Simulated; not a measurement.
Molecular dynamics of K$_{7}$Pb$_{4}$O$_{8}$, charge -1

Input:

```yaml
crystal:
  lattice:
    - [7.327324, 0.0, 0.0]
    - [3.621835, 6.580018, 0.0]
    - [3.424241, -0.836796, 9.332434]
  atoms:
    - { symbol: K, position: [0.0784697, 0.928076, 0.173562] }
    - { symbol: K, position: [0.9332801, 0.5481978, 0.8317845] }
    - { symbol: K, position: [0.9215303, 0.071924, 0.826438] }
    - { symbol: K, position: [0.6036603, 0.431454, 0.138121] }
    - { symbol: K, position: [0.0667199, 0.4518022, 0.1682155] }
    - { symbol: K, position: [0.3963397, 0.568546, 0.861879] }
    - { symbol: K, position: [0.7647608, 0.7269824, 0.5056576] }
    - { symbol: Pb, position: [0.5995696, 0.9390986, 0.1338137] }
    - { symbol: Pb, position: [0.2976073, 0.7177518, 0.4746338] }
    - { symbol: Pb, position: [0.7023927, 0.2822482, 0.5253662] }
    - { symbol: Pb, position: [0.4004304, 0.0609014, 0.8661863] }
    - { symbol: O, position: [0.4992425, 0.7978397, 0.0063716] }
    - { symbol: O, position: [0.8103552, 0.399576, 0.6509565] }
    - { symbol: O, position: [0.9429933, 0.7823672, 0.0151463] }
    - { symbol: O, position: [0.5007575, 0.2021603, 0.9936284] }
    - { symbol: O, position: [0.0570067, 0.2176329, 0.9848537] }
    - { symbol: O, position: [0.1896448, 0.600424, 0.3490435] }
    - { symbol: O, position: [0.6639085, 0.5189582, 0.3688885] }
    - { symbol: O, position: [0.3360915, 0.4810419, 0.6311115] }
total_charge: -1
basis:
  ecutwfc: 420.0
kpoints:
  mp_grid: { grid: [2, 2, 1] }
hamiltonian:
  xc: pbe
  dispersion: d3bj
scf:
  occupations: { method: fermi_dirac, width: 0.05 }
  lower_state_search: "off"
md:
  timestep: 1
  n_steps: 270
  ensemble: nvt_nose_hoover
  temperature: 700.0
  initial_velocities: maxwell_boltzmann
  seed: 154524
  nose_hoover: { tau: 50.0, chain_length: 3 }
```

Run as:

```bash
$ dft run input.yaml --threads 2 --pin off --max-ram 5120MiB --backend cpu --events-out ev --progress --plain --runs-dir out
```

It starts from an unrelaxed structure (largest force component 0.69 eV/Å).

Output, in part (step lines):

```
md step     0: t =     0.00 fs  T =   700.0 K  F+E_penalty+E_count = -62930.88067840 eV  E_kin = 1.628676 eV  conserved = -62929.25200241 eV  (13 SCF iters)
md step     1: t =     1.00 fs  T =   702.1 K  F+E_penalty+E_count = -62930.88552275 eV  E_kin = 1.633521 eV  conserved = -62929.25200158 eV  (8 SCF iters)
md step     2: t =     2.00 fs  T =   702.4 K  F+E_penalty+E_count = -62930.88625392 eV  E_kin = 1.634254 eV  conserved = -62929.25199533 eV  (8 SCF iters)
md step     3: t =     3.00 fs  T =   701.0 K  F+E_penalty+E_count = -62930.88294304 eV  E_kin = 1.630946 eV  conserved = -62929.25198505 eV  (8 SCF iters)
md step     4: t =     4.00 fs  T =   697.9 K  F+E_penalty+E_count = -62930.87573201 eV  E_kin = 1.623739 eV  conserved = -62929.25197145 eV  (8 SCF iters)
md step     5: t =     5.00 fs  T =   693.2 K  F+E_penalty+E_count = -62930.86482377 eV  E_kin = 1.612842 eV  conserved = -62929.25195431 eV  (2 SCF iters)
md step     6: t =     6.00 fs  T =   687.0 K  F+E_penalty+E_count = -62930.85047140 eV  E_kin = 1.598517 eV  conserved = -62929.25193482 eV  (4 SCF iters)
md step     7: t =     7.00 fs  T =   679.5 K  F+E_penalty+E_count = -62930.83296654 eV  E_kin = 1.581064 eV  conserved = -62929.25191465 eV  (2 SCF iters)
[... lines left out ...]
md step   270: t =   270.00 fs  T =   910.9 K  F+E_penalty+E_count = -62929.14245602 eV  E_kin = 2.119437 eV  conserved = -62929.25127856 eV  (9 SCF iters)
```

The steps, from the saved trajectory:

```csv
time (fs),T (K),potential energy less start (eV),conserved less start (meV/atom)
0,700,0.000,0.00
9,661,0.091,0.01
18,550,0.356,0.01
27,453,0.602,0.02
36,421,0.721,0.02
45,414,0.814,0.01
54,374,1.007,0.03
63,414,1.031,0.02
72,501,0.960,0.01
81,507,1.054,0.02
90,518,1.109,0.03
99,580,1.039,0.02
108,607,1.054,0.01
117,542,1.278,0.04
126,600,1.224,0.02
135,653,1.197,0.02
144,625,1.360,0.04
153,626,1.456,0.04
162,691,1.410,0.03
171,708,1.477,0.03
180,685,1.629,0.05
189,758,1.553,0.03
198,754,1.650,0.04
207,684,1.883,0.04
216,619,2.099,0.05
225,622,2.163,0.06
234,765,1.914,0.05
243,927,1.629,0.02
252,883,1.792,0.05
261,838,1.915,0.06
270,911,1.738,0.04
```

All steps were run. The conserved energy stayed within 0.062 meV per atom of its start (net change 0.038 meV per atom), so the integration is sound. A run of 0.27 ps of so small a system gives no equilibrium averages. Limits of this set-up: coarse k mesh, no spin, though dangling bonds at a vacancy may carry it, a small cell, in which the defect meets its images, a typed lattice constant that wasn't relaxed here, charged cell in a uniform background, uncorrected.

Mean squared displacements from the first frame to the last, about the centre of mass: K 0.13 Å², Pb 0.13 Å², O 0.17 Å².

Last frame:

```xyz
19
Lattice="7.3273 0.0000 0.0000 3.6218 6.5800 0.0000 3.4242 -0.8368 9.3324" Properties=species:S:1:pos:R:3
K 4.415 6.012 1.405
K 11.695 2.703 8.059
K 9.955 -0.305 7.516
K 6.120 3.056 1.454
K 2.620 2.691 1.781
K 7.992 2.898 7.708
K 9.740 4.788 4.701
Pb 8.212 5.970 1.564
Pb 6.272 4.371 4.510
Pb 7.811 1.611 4.665
Pb 6.554 -0.580 7.983
O 6.539 5.235 0.269
O 9.434 2.443 5.731
O 9.894 5.014 0.531
O 7.865 0.497 9.187
O 5.043 0.408 8.905
O 4.552 4.155 3.274
O 7.946 3.453 3.120
O 6.229 2.623 5.805
```

Run time: 13 min on 2 threads of AMD EPYC 7B13 (Zen 3) (shared host), peak memory 1.1 GiB.
